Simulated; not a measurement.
# The first electron to leave Cd¹²⁺

Cd¹²⁺ stands in [Kr]. From which sub-shell is an electron easiest to take? Each removal is a run of its own. The parent's configuration is the lowest that an earlier search found at this level.

Method: Dirac Kohn-Sham, PBE, spin-unpolarised, spherical densities, finite nucleus. Code: a radial shooting solver on a logarithmic mesh, Libxc functionals.

2 further runs of the same task are left out: 2 set aside as unsound or not needed.

## 1. What is computed

- element: cadmium (Z = 48)
- charge: +12
- electrons: 36
- configuration: [Kr]
- nuclear rms radius: 4.6087 fm

In the logs a row gives level, spin channel, occupation and eigenvalue; Etot, Ekin, Encl (electron-nucleus), Eh (Hartree) and Exc are energies, all in hartree; err is the last residual, it the number of iterations.

A shell typed twice in an input gives the lower j, then the higher j.

## 2. The parent, Cd¹²⁺

From an earlier run at this level the parent has E = -5549.852846 hartree and these outer levels (eV):

```
level  occupation  energy (eV)
3s1/2           2      -990.20
3p1/2           2      -881.61
3p3/2           4      -846.86
3d3/2           4      -655.56
3d5/2           6      -648.44
4s1/2           2      -338.69
4p1/2           2      -300.80
4p3/2           4      -293.25
```

## 3. Remove 4p3/2: [Ar] 3d10 4s2 4p(1/2: 2, 3/2: 3)

The run's settings:

```text
Z 48
configuration [Ar] 3d10 4s2 4p2 4p3
relativity Dirac
functional pbe,pbe
spin unpolarised
j_filling energy
nucleus finite rms 4.6087 fm
c 137.035999084
```

The log of the run:

```text
1s1/2   1   2.0000        -985.12895769
2s1/2   1   2.0000        -155.58868710
2p1/2   1   2.0000        -145.62048324
2p3/2   1   4.0000        -138.54468978
3s1/2   1   2.0000         -37.56394832
3p1/2   1   2.0000         -33.57617773
3p3/2   1   4.0000         -32.29557807
3d3/2   1   4.0000         -25.27256806
3d5/2   1   6.0000         -25.00990543
4s1/2   1   2.0000         -13.42432917
4p1/2   1   2.0000         -12.01796595
4p3/2   1   3.0000         -11.73065492
Etot -5538.600485928447
Ekin 5811.542009403407
Encl -13052.688503346992
Eh 1846.9049372802692
Exc -144.35892926513154
err 7.114288240385833e-09
it 14
```

E − E(parent) = 306.19 eV.

## 4. Remove 4p1/2: [Ar] 3d10 4s2 4p(1/2: 1, 3/2: 4)

Changes since step 3:

```diff
@@ -1,3 +1,3 @@
 Z 48
-configuration [Ar] 3d10 4s2 4p2 4p3
+configuration [Ar] 3d10 4s2 4p1 4p4
 relativity Dirac
```

The log of the run:

```text
1s1/2   1   2.0000        -985.16116773
2s1/2   1   2.0000        -155.61254832
2p1/2   1   2.0000        -145.64477023
2p3/2   1   4.0000        -138.56875764
3s1/2   1   2.0000         -37.58439788
3p1/2   1   2.0000         -33.59666030
3p3/2   1   4.0000         -32.31588869
3d3/2   1   4.0000         -25.29298540
3d5/2   1   6.0000         -25.03027183
4s1/2   1   2.0000         -13.43506564
4p1/2   1   1.0000         -12.02832346
4p3/2   1   4.0000         -11.74073049
Etot -5538.313033848043
Ekin 5810.635567440628
Encl -13050.814408402552
Eh 1846.1992412298575
Exc -144.33343411597667
err 7.071213431390213e-09
it 14
```

E − E(parent) = 314.01 eV.

## 5. Remove 4s1/2: [Ar] 3d10 4s1 4p6

Changes since step 4:

```diff
@@ -1,3 +1,3 @@
 Z 48
-configuration [Ar] 3d10 4s2 4p1 4p4
+configuration [Ar] 3d10 4s1 4p6
 relativity Dirac
```

The log of the run:

```text
1s1/2   1   2.0000        -985.16977000
2s1/2   1   2.0000        -155.63145159
2p1/2   1   2.0000        -145.66051524
2p3/2   1   4.0000        -138.58513983
3s1/2   1   2.0000         -37.61004107
3p1/2   1   2.0000         -33.62199164
3p3/2   1   4.0000         -32.34120485
3d3/2   1   4.0000         -25.31867939
3d5/2   1   6.0000         -25.05598679
4s1/2   1   1.0000         -13.44934415
4p1/2   1   2.0000         -12.04210771
4p3/2   1   4.0000         -11.75413836
Etot -5536.906044062889
Ekin 5809.076315326044
Encl -13047.175637949158
Eh 1845.4794079238936
Exc -144.2861293636687
err 7.051233103686166e-09
it 14
```

E − E(parent) = 352.30 eV.

## 6. Remove 3d5/2: [Ar] 3d(3/2: 4, 5/2: 5) 4s2 4p6

Changes since step 5:

```diff
@@ -1,3 +1,3 @@
 Z 48
-configuration [Ar] 3d10 4s1 4p6
+configuration [Ar] 3d4 3d5 4s2 4p6
 relativity Dirac
```

The log of the run:

```text
1s1/2   1   2.0000        -986.36533026
2s1/2   1   2.0000        -156.93100497
2p1/2   1   2.0000        -146.96182977
2p3/2   1   4.0000        -139.88669611
3s1/2   1   2.0000         -38.45320308
3p1/2   1   2.0000         -34.48679760
3p3/2   1   4.0000         -33.18127666
3d3/2   1   4.0000         -26.24788591
3d5/2   1   5.0000         -25.97771301
4s1/2   1   2.0000         -13.67795473
4p1/2   1   2.0000         -12.25978972
4p3/2   1   4.0000         -11.96210067
Etot -5524.954424711491
Ekin 5798.620112641644
Encl -12995.724988091326
Eh 1815.0512594327513
Exc -142.90080869455974
err 6.32003343193732e-09
it 14
```

E − E(parent) = 677.52 eV.

## 7. Summary of results

```
        case               final configuration  Δ-SCF (eV)  −ε of the level emptied (eV)
remove 4p3/2  [Ar] 3d10 4s2 4p(1/2: 2, 3/2: 3)      306.19                        293.25
remove 4p1/2  [Ar] 3d10 4s2 4p(1/2: 1, 3/2: 4)      314.01                        300.80
remove 4s1/2                 [Ar] 3d10 4s1 4p6      352.30                        338.69
remove 3d5/2   [Ar] 3d(3/2: 4, 5/2: 5) 4s2 4p6      677.52                        648.44
```

**Reading.** The 4p3/2 electron leaves first, at 306.19 eV; the next cheapest, 4p1/2, costs 314.01 eV. 4p3/2 is also the highest occupied level of the parent. NIST lists 305 eV (theoretical), between the same two configurations. Spin polarisation and multiplet splitting are left out, so open shells lie too high by an amount that depends on their filling.

Cost: 5 timed runs behind this needed 0.07 to 0.08 s of wall time each (median 0.07 s), on one thread (processor not recorded).
